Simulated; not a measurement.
Program: an electronic-structure code.

input.yaml

```yaml
accuracy: low
crystal:
  lattice:
    - [-4.4055, -4.4055, 0.0]
    - [4.4055, -4.4055, 0.0]
    - [0.0, 0.0, 5.872082]
  atoms:
    - { symbol: Na, position: [0.48527541, 0.48600776, -0.01772361] }
    - { symbol: B, position: [-0.02344254, 0.46214181, -0.01520504] }
    - { symbol: B, position: [0.49019133, 0.40502847, 0.46123289] }
    - { symbol: H, position: [0.09532498, 0.37402768, 0.83967199] }
    - { symbol: H, position: [0.59916496, 0.31279092, 0.32041126] }
    - { symbol: H, position: [0.78690256, 0.49473351, 0.88650407] }
    - { symbol: H, position: [0.60480781, 0.54483301, 0.54330255] }
    - { symbol: H, position: [0.94131192, 0.35946296, 0.16715089] }
    - { symbol: H, position: [0.89252296, 0.86290898, 0.33762185] }
    - { symbol: H, position: [0.06459726, 0.63099078, 0.05807085] }
    - { symbol: H, position: [0.17138646, 0.03018692, 0.45055034] }
    - { symbol: Na, position: [0.54287921, -0.05014226, 0.37016525] }
    - { symbol: Na, position: [0.00828944, 0.05764379, -0.02436359] }
    - { symbol: B, position: [0.4980368, -0.02353502, -0.07299166] }
    - { symbol: B, position: [-0.00695076, -0.0314122, 0.50493175] }
    - { symbol: H, position: [0.47431339, 0.91535244, 0.73513618] }
    - { symbol: H, position: [0.00801655, 0.80285125, 0.61202461] }
    - { symbol: H, position: [0.40454038, 0.14941113, 0.96475268] }
    - { symbol: H, position: [0.88877454, 0.11142599, 0.60518199] }
    - { symbol: H, position: [0.39012379, 0.85020639, 0.04984329] }
    - { symbol: H, position: [0.42724346, 0.29535172, 0.61586624] }
    - { symbol: H, position: [0.69445182, -0.01505504, -0.05109494] }
    - { symbol: H, position: [0.31753423, 0.45601453, 0.3553067] }
total_charge: -1
basis:
  ecutwfc: 420.0
kpoints:
  mp_grid: { grid: [2, 2, 2] }
hamiltonian:
  xc: pbesol
scf:
  occupations: { method: fermi_dirac, width: 0.05 }
  lower_state_search: "off"
  max_iter: 99
md:
  timestep: 0.5
  n_steps: 25
  ensemble: nvt
  temperature: 650.0
  initial_velocities: maxwell_boltzmann
  seed: 955579
  friction: 0.01
```

Launched with:

```bash
$ dft run input.yaml --threads 1 --pin off --max-ram 3072MiB --backend cpu --events-out ev --progress --plain --runs-dir out
```

Q: Does this input run?

A: The program refused the input.

```
Error: YAML parse error: error: line 45 column 13: unknown variant `nvt`, expected one of nve, nve_milne, nvt_langevin, nvt_nose_hoover, npt_langevin
  --> <input>:45:13
   |
43 |   timestep: 0.5
44 |   n_steps: 25
45 |   ensemble: nvt
   |             ^ unknown variant `nvt`, expected one of nve, nve_milne, nvt_langevin, nvt_nose_hoover, npt_langevin
46 |   temperature: 650.0
47 |   initial_velocities: maxwell_boltzmann
```

The PBEsol dynamics run behind this (23 atoms in its input) lasted 0.02 s of wall time on one thread of Arm Neoverse V1. The host was shared, and the program was a development build.
